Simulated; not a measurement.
# Monolayer Sn2SeS: what a tunnelling microscope would see

The task: relax monolayer Sn2SeS and compute the vacuum tail of its states by energy, as an STM tip samples it.

Computed with an electronic-structure code (DFT PBE+D3(BJ), scalar-relativistic, plane waves, PAW, unless a step's input says otherwise).

### 1 The structure to begin with

Symmetry: Pm, No. 6, monoclinic system. Conventional cell: a = 4.652 Å, b = 4.039 Å, c = 22.983 Å, α = 90.00°, β = 90.00°, γ = 90.00°. Sn (site symmetry m) is surrounded by 2 S at 2.66 Å and 1 Se at 2.78 Å. S (site symmetry m) is surrounded by 3 Sn at 2.62 to 2.66 Å. Se (site symmetry m) is surrounded by 3 Sn at 2.75 to 2.78 Å. Around Sn (site symmetry m) lie 1 S at 2.62 Å and 2 Se at 2.75 Å.

As a file:

```
CELL_PARAMETERS angstrom
4.03850 0.00000 0.00000
0.00000 4.65176 0.00000
0.00000 0.00000 22.98313
ATOMIC_POSITIONS crystal
Sn 0.00000 0.89461 0.43510
S 0.50000 0.25547 0.45275
Se 0.00000 0.75679 0.55274
Sn 0.50000 0.35857 0.56490
```

Free-standing sheet.

### 2 Relaxing the sheet and its cell in the plane

File input.yaml:

```yaml
crystal:
  lattice:
    - [4.0385017, 0.0, 0.0]
    - [0.0, 4.65176015, 0.0]
    - [0.0, 0.0, 22.9831295747]
  atoms:
    - { symbol: Sn, position: [0.0, 0.89461269, 0.4351017544] }
    - { symbol: S, position: [0.5, 0.25546811, 0.45275281] }
    - { symbol: Se, position: [0.0, 0.75678743, 0.5527390091] }
    - { symbol: Sn, position: [0.5, 0.35856766, 0.5648982456] }
basis:
  ecutwfc: 420.0
  fft_grid_basis: typed
kpoints:
  mp_grid: { grid: [8, 7, 1] }
hamiltonian:
  xc: pbe
  dispersion: d3bj
  pseudopotentials: { kind: paw }
scf:
  occupations: { method: gaussian, width: 0.05 }
output:
  forces: true
  eigenvalues: true
  stress: true
efield:
  axis: 3
  dipole_correction: true
  ramp_width: 0.04
relax:
  adjacent_minimum: "off"
  f_tol: 0.02
  max_steps: 60
  cell: { fix: [c, alpha, beta], stress_tol: 0.05 }
```

Run with:

```bash
$ dft run input.yaml --threads 1 --pin off --max-ram 2211MiB --backend cpu --events-out ev --progress --plain --runs-dir out
```

What it wrote:

```text
Warning: RAYON_NUM_THREADS=1 ignored (pool sized by the plan → 1); use --threads N
Engine: dft, aarch64-unknown-linux-gnu
Pseudopotentials: kind: paw
Pseudopotential: Sn, paw, valence charge 14, recommended cutoff 420 eV (normal), Sn.paw
Pseudopotential: S, paw, valence charge 6, recommended cutoff 420 eV (normal), S.paw
Pseudopotential: Se, paw, valence charge 16, recommended cutoff 420 eV (normal), Se.paw
Functional definition: PBE
  parameter kappa = 0.804
  parameter beta = 0.06672455060314922
  exchange = pbe_x(kappa = kappa, mu = beta*pi^2/3)
  correlation = pbe_c(beta = beta)
Crystal: 4 atoms, lattice volume = 431.764 Å³
Basis set: ecut = 420 eV, 8439 PW (Γ), exchange–correlation on 54×64×320 points (8 copies of the dense FFT grid, shifted against one another)
Bands: 30, of which v1, the nominal top of the filled ones, is band 25 counted from 1 (24 counted from 0)
Symmetry: 2 space group operations
Space group: Pm (ITA 6), of the structure as read, at distance tolerance 7.6e-5 Å
k-points: 20 of 56 (time reversal used)
Non-local potential: Sn, projectors of the file, l = 0: 2, l = 1: 2, l = 2: 2, l = 3: 2
Non-local potential: S, projectors of the file, l = 0: 2, l = 1: 2, l = 2: 2
Non-local potential: Se, projectors of the file, l = 0: 2, l = 1: 2, l = 2: 3, l = 3: 1
PAW form: soft (Blöchl's): semilocal exchange-correlation on the pseudo side does not see the compensation charge
PAW one-centre angular grid: Sn, 590 points (default); XC on 64 Gauss nodes
PAW one-centre angular grid: S, 110 points (default); XC on 64 Gauss nodes
PAW one-centre angular grid: Se, 590 points (default); XC on 64 Gauss nodes
Initial density: superposition of atomic densities (neutral atoms: chi_scale 0, normalization atom), corrected by the library's trained network
Initial wavefunctions: pseudopotential atomic-orbital guess
Functional: x = pbe(κ = 0.804, μ = 0.2195149727645171), c = pbe(β = 0.06672455060314922)
SCF iter   1: F=—  HF=-18422.029215 eV  |F-HF|=—  |Δ(HF+E_count)|=         —  Δρ=1.15e-3  dr2=1.60e-2  ethr=1.77e-3  p=-0.011 e·Å  D=-4.57e-3 V/Å  ΔV_dip=0.10 eV  dr2_dipole=1.58e-4  V_vac-E_F(+/−)=3.93/3.82 eV  ⟨swp⟩=7.5  Hψ=2910  notcnv=0
efield: sawtooth ramp at fractional position 0.9800 (placed from the atoms, in the widest stretch of the axis that holds none; the zero of the levels goes with the place), width 0.0400; the density the first Hamiltonian is built on has a dipole p = -0.011 e·Å; the dipole correction subtracts the counter field D = -4.57e-3 V/Å, which shifts the + side's vacuum level by +0.10 eV against the − side's; the planar-averaged density in the ramp window peaks in size at 3.8e-6 e/Å³
preconditioner: auto → Resta (q_TF=auto, 1.905 Å⁻¹)  ε∞=2.0  [insulator: Δε(μ)=1.463 eV  Ē_g=8.126 eV  σ=0.050 eV  W_gap=1.00  n_scr=48 (ndim 8)  ℏωp=8.0 eV  f_vac=0.700  D(μ)=0.00/eV (n_scr^D=0)  ε∞_Penn≈2.0  vacuum switching on, ρ_ref=4.8e-3 e/Å³]
SCF iter   2: F=—  HF=-18422.027392 eV  |F-HF|=—  |Δ(HF+E_count)|=   1.82e-3  Δρ=5.99e-4  dr2=3.57e-3  ethr=3.20e-5  p=-0.017 e·Å  D=-6.98e-3 V/Å  ΔV_dip=0.16 eV  dr2_dipole=4.22e-4  V_vac-E_F(+/−)=3.99/3.83 eV  ⟨swp⟩=2.0  Hψ=1240  notcnv=0  defer=20
SCF iter   3: F=—  HF=-18422.027077 eV  |F-HF|=—  |Δ(HF+E_count)|=   3.14e-4  Δρ=2.82e-4  dr2=8.83e-4  ethr=7.14e-6  p=-0.008 e·Å  D=-3.32e-3 V/Å  ΔV_dip=0.08 eV  dr2_dipole=1.38e-4  V_vac-E_F(+/−)=3.94/3.87 eV  ⟨swp⟩=2.0  Hψ=697  notcnv=0  defer=20
SCF iter   4: F=—  HF=-18422.027215 eV  |F-HF|=—  |Δ(HF+E_count)|=   1.38e-4  Δρ=1.60e-4  dr2=2.85e-4  ethr=1.77e-6  p=-0.012 e·Å  D=-5.14e-3 V/Å  ΔV_dip=0.12 eV  dr2_dipole=5.45e-5  V_vac-E_F(+/−)=3.95/3.83 eV  ⟨swp⟩=2.0  Hψ=692  notcnv=0  defer=20
SCF iter   5: F=—  HF=-18422.027282 eV  |F-HF|=—  |Δ(HF+E_count)|=   6.64e-5  Δρ=7.54e-5  dr2=4.64e-5  ethr=5.70e-7  p=-0.011 e·Å  D=-4.44e-3 V/Å  ΔV_dip=0.10 eV  dr2_dipole=5.31e-6  V_vac-E_F(+/−)=3.94/3.84 eV  ⟨swp⟩=2.0  Hψ=642  notcnv=0  defer=20
SCF iter   6: F=—  HF=-18422.027317 eV  |F-HF|=—  |Δ(HF+E_count)|=   3.55e-5  Δρ=2.34e-5  dr2=4.84e-6  ethr=9.28e-8  p=-0.010 e·Å  D=-4.16e-3 V/Å  ΔV_dip=0.10 eV  dr2_dipole=4.12e-7  V_vac-E_F(+/−)=3.94/3.84 eV  ⟨swp⟩=2.0  Hψ=719  notcnv=0  defer=20
iter 7 did not close the SCF: its close was put off until two iterations running show no level that it waits for move by more than its bar (scf_convergence_deferred on its scf_iter line)
SCF iter   7: F=-18422.027320 eV  HF=-18422.027320 eV  |F-HF|=7.10e-8  |Δ(HF+E_count)|=   2.46e-6  Δρ=3.68e-6  dr2=9.28e-8  ethr=2.00e-10  p=-0.010 e·Å  D=-4.07e-3 V/Å  ΔV_dip=0.09 eV  dr2_dipole=4.99e-9  V_vac-E_F(+/−)=3.93/3.84 eV  ⟨swp⟩=10.3  Hψ=3336  notcnv=0
iter 8 did not close the SCF: its close was put off until two iterations running show no level that it waits for move by more than its bar (scf_convergence_deferred on its scf_iter line)
SCF iter   8: F=-18422.027320 eV  HF=-18422.027320 eV  |F-HF|=1.39e-9  |Δ(HF+E_count)|=   1.01e-7  Δρ=9.34e-7  dr2=6.13e-9  ethr=1.86e-10  p=-0.010 e·Å  D=-4.06e-3 V/Å  ΔV_dip=0.09 eV  dr2_dipole=4.61e-11  V_vac-E_F(+/−)=3.93/3.84 eV  ⟨swp⟩=3.3  Hψ=2159  notcnv=0
SCF iter   9: F=-18422.027320 eV  HF=-18422.027320 eV  |F-HF|=3.35e-10  |Δ(HF+E_count)|=   4.14e-9  Δρ=2.32e-7  dr2=2.88e-10  ethr=1.23e-11  p=-0.010 e·Å  D=-4.06e-3 V/Å  ΔV_dip=0.09 eV  dr2_dipole=2.12e-13  V_vac-E_F(+/−)=3.93/3.84 eV  ⟨swp⟩=2.0  Hψ=1863  notcnv=0
SCF 1 converged in 9 iterations: F = -18422.027320 eV  dr2 = 2.88e-10
relax step   1: F+E_penalty+E_count = -18422.02731962 eV  Δ(F+E_penalty+E_count) = +0.000e0 eV  max|allowed force component| = 2.389e-1 eV/Å  Δτ_max = 0.0000 Å  P = +0.014 GPa  Ω = 431.764 Å³  fix = [c, alpha, beta]  reactions: c -0.186 GPa; alpha -0.043 GPa/rad  (9 SCF iters, dr2 threshold 1.00e-7 eV, accepted)
[... from here on, the SCF cycles and remarks between the steps are left out ...]
relax step   2: F+E_penalty+E_count = -18422.04382757 eV  Δ(F+E_penalty+E_count) = -1.651e-2 eV  max|allowed force component| = 1.827e-1 eV/Å  Δτ_max = 0.0632 Å  P = +0.048 GPa  Ω = 429.013 Å³  energy of the carried Pulay correction = +1.144e-4 eV  fix = [c, alpha, beta]  reactions: c +0.072 GPa; alpha +0.018 GPa/rad  (7 SCF iters, dr2 threshold 4.00e-7 eV, accepted)
relax step   3: F+E_penalty+E_count = -18422.04901082 eV  Δ(F+E_penalty+E_count) = -5.183e-3 eV  max|allowed force component| = 7.849e-2 eV/Å  Δτ_max = 0.0330 Å  P = -0.019 GPa  Ω = 428.901 Å³  energy of the carried Pulay correction = +1.191e-4 eV  fix = [c, alpha, beta]  reactions: c +0.009 GPa; alpha +0.053 GPa/rad  (8 SCF iters, dr2 threshold 4.00e-7 eV, accepted)
relax step   4: F+E_penalty+E_count = -18422.05346118 eV  Δ(F+E_penalty+E_count) = -4.450e-3 eV  max|allowed force component| = 4.791e-2 eV/Å  Δτ_max = 0.0218 Å  P = -0.017 GPa  Ω = 428.440 Å³  energy of the carried Pulay correction = +1.383e-4 eV  fix = [c, alpha, beta]  reactions: c +0.008 GPa; alpha +0.003 GPa/rad  (6 SCF iters, dr2 threshold 3.85e-7 eV, accepted)
relax step   5: F+E_penalty+E_count = -18422.06017329 eV  Δ(F+E_penalty+E_count) = -6.712e-3 eV  max|allowed force component| = 4.550e-2 eV/Å  Δτ_max = 0.0369 Å  P = -0.025 GPa  Ω = 425.579 Å³  energy of the carried Pulay correction = +2.583e-4 eV  fix = [c, alpha, beta]  reactions: c +0.001 GPa; alpha -0.030 GPa/rad  (7 SCF iters, dr2 threshold 1.43e-7 eV, accepted)
relax step   6: F+E_penalty+E_count = -18422.06287488 eV  Δ(F+E_penalty+E_count) = -2.702e-3 eV  max|allowed force component| = 2.524e-2 eV/Å  Δτ_max = 0.0186 Å  P = -0.009 GPa  Ω = 422.335 Å³  energy of the carried Pulay correction = +3.952e-4 eV  fix = [c, alpha, beta]  reactions: c +0.002 GPa; alpha -0.018 GPa/rad  (7 SCF iters, dr2 threshold 1.29e-7 eV, accepted)
relax step   7: F+E_penalty+E_count = -18422.06406365 eV  Δ(F+E_penalty+E_count) = -1.189e-3 eV  max|allowed force component| = 2.603e-2 eV/Å  Δτ_max = 0.0429 Å  P = +0.080 GPa  Ω = 414.549 Å³  energy of the carried Pulay correction = +7.281e-4 eV  fix = [c, alpha, beta]  reactions: c +0.006 GPa; alpha -0.013 GPa/rad  (8 SCF iters, dr2 threshold 3.98e-8 eV, accepted)
relax step   8: F+E_penalty+E_count = -18422.06554603 eV  Δ(F+E_penalty+E_count) = -1.482e-3 eV  max|allowed force component| = 9.857e-3 eV/Å  Δτ_max = 0.0220 Å  P = -0.014 GPa  Ω = 418.330 Å³  energy of the carried Pulay correction = +5.657e-4 eV  fix = [c, alpha, beta]  reactions: c -0.017 GPa; alpha -0.000 GPa/rad  (7 SCF iters, dr2 threshold 4.29e-8 eV, accepted)
relax step   9: F+E_penalty+E_count = -18422.06521791 eV  Δ(F+E_penalty+E_count) = +3.281e-4 eV  max|allowed force component| = 9.803e-3 eV/Å  Δτ_max = 0.0000 Å  P = -0.015 GPa  Ω = 418.330 Å³  fix = [c, alpha, beta]  reactions: c -0.018 GPa; alpha -0.000 GPa/rad  stress off target by 2.70e-2 GPa on what of the cell is left free  SCF on the basis re-selected at this cell (its energy is not comparable with the rows above)  (8 SCF iters)
basis re-selected at this cell: Δ(F+E_penalty+E_count) = +3.281e-4 eV, ΔP = -0.001 GPa vs the last step (what re-selecting the basis moved, of the pressure what is left beyond the Pulay correction that the steps carried, after the strain that the cell walked since its last selection, with what the two solves' SCF thresholds leave and, on support functions, any second-order correction that the steps lacked; it is no measure of the basis error at this ecutwfc). The dense FFT grid was sized anew with the basis: this SCF ran on 30×30×160 points, the steps before it on 27×32×160, so part of this shift can come from that change (see relax.cell in the input reference). This SCF's stress stands 2.70e-2 GPa from its target on what of the cell is left free (relax.cell.stress_tol is 5.00e-2 GPa) and its largest allowed force component is 9.80e-3 eV/Å (relax.f_tol is 2.00e-2 eV/Å): within both
SCF converged after 8 iterations
Free energy (F): -18422.065218 eV
Harris-Foulkes:  -18422.065218 eV  (|F-HF|=2.47e-10)
Internal energy: -18422.065218 eV  (E = F + TS)
E sigma→0 (E₀):  -18422.065218 eV
Fermi energy:    -0.665244 eV
Dipole field:    D = -0.002069 V/Å  (p = -0.004783 e·Å, saw-weighted, corrected)
Work function:   Φ+ = 3.8415 eV   Φ− = 3.7939 eV
Levels:          The Fermi level and band energies are counted from a zero that moves with the ramp; work functions are not
--- Per-component energies (eV) ---
  E_band       = -1059.762075
  E_kinetic    = 594.313979
  E_local      = -34250.607894  (includes V_loc(G=0)·N_el)
  E_nonlocal   = -632.905193
  E_hartree    = 17046.515780
  E_xc         = -966.821214
  E_vxc        = -377.228138  (∫ρ·V_xc dr)
  E_paw        = -10778.000523  (= ΣΔE_a)
  E_vpaw       = -486.393383  (= ΣTr[D̂ρ^β])
  E_aug_tail   = -0.000580  (compensation charges beyond the density's cutoff)
  E_efield     = 0.000005  (sawtooth field / dipole correction)
  E_vefield    = 0.027623  (∫n·V_field dr)
  E_ewald      = 10566.360859
  E_disp       = -0.920437  (pairwise vdW)
  E_smearing   = -0.000000  (= −TS)
  E_closure    = 0.000000  (closes the sum)
  Σ components = -18422.065218   (vs F -18422.065218, Δ=0.00e0)
--- Forces (eV/Å), atoms counted from 1 ---
  atom   1  Sn     0.00000000     0.00336042     0.00816386
  atom   2  S      0.00000000    -0.00489812     0.00805898
  atom   3  Se     0.00000000     0.00922427    -0.00980305
  atom   4  Sn     0.00000000    -0.00768682    -0.00641902
  max |Σ_I F_I| component: 7.73e-7 eV/Å
--- Stress (GPa, compression-positive) ---
       -0.027034       0.000000       0.000000
        0.000000       0.000300       0.000462
        0.000000       0.000462      -0.017674
  P = ⅓ Tr σ = -0.0148 GPa (-0.148 kbar)
--- Band table (eV; the first three rows and the last of 20) ---
  k-point 0: bands = ["-48.4021", "-48.4018", "-48.3857", "-48.3730", "-48.3699", "-22.5063", "-22.4955", "-22.4722", "-22.4417", "-22.4376", "-22.3974", "-22.3891", "-22.3661", "-22.3382", "-22.3318", "-14.6146", "-13.3477", "-7.6895", "-6.0262", "-4.9295", "-4.3982", "-4.3564", "-3.0522", "-3.0399", "-1.5953", "0.1898", "1.7812", "2.4314", "2.7311", "3.0331"]
[... 3 lines left out ...]
--- Relaxed structure (8 steps of the walk, 8 accepted, 1 SCFs on fresh bases) ---
  F+E_penalty+E_count = -18422.06521791 eV   max|allowed force component| = 9.803e-3 eV/Å   (the final SCF, on the basis selected at the relaxed cell)
  cell:  # Å, volume = 418.3299 Å³
    - [4.168113059856239, 0.0, 0.0]
    - [0.0, 4.366869841680167, 2.1313763716072345e-114]
    - [0.0, 1.053057288886724e-113, 22.9831295747]
  atoms:
    - { symbol: Sn, position: [0.0, 0.8724936037575778, 0.4374678550350886] }
    - { symbol: S, position: [0.5, 0.2771319090993611, 0.4506747094942925] }
    - { symbol: Se, position: [0.0, 0.7812381949104007, 0.55458924035538] }
    - { symbol: Sn, position: [0.5, 0.3345721822326608, 0.5627600142152386] }
```

Run time: 7.8 min. Hardware: 1 thread of Arm Neoverse N1, shared host; peak memory 0.62 GiB.

Step by step:

```csv
step,energy from step 1 (eV/cell),largest force component (eV/Å)
1,0.0000,0.2389
2,-0.0165,0.1827
3,-0.0217,0.0785
4,-0.0261,0.0479
5,-0.0329,0.0455
6,-0.0356,0.0252
7,-0.0367,0.0260
8,-0.0382,0.0099
9,-0.0379,0.0098
```

Step 1 is the start. Step 9 repeats the geometry before it on a plane-wave basis chosen anew for that cell, so its energy need not be comparable with the rows above.

|  | before | after | change |
| --- | --- | --- | --- |
| a (Å) | 4.039 | 4.168 | +3.2 % |
| b (Å) | 4.652 | 4.367 | -6.1 % |
| γ (°) | 90.00 | 90.00 | +0.0 % |
| thickness between outer atoms (Å) | 2.983 | 2.880 | -3.5 % |

The cell repeats along c, and a dipole correction in the vacuum removes the field between the copies.

Read from this run: gap on the mesh 1.35 eV.

(Part 1 of 3 ends here.)
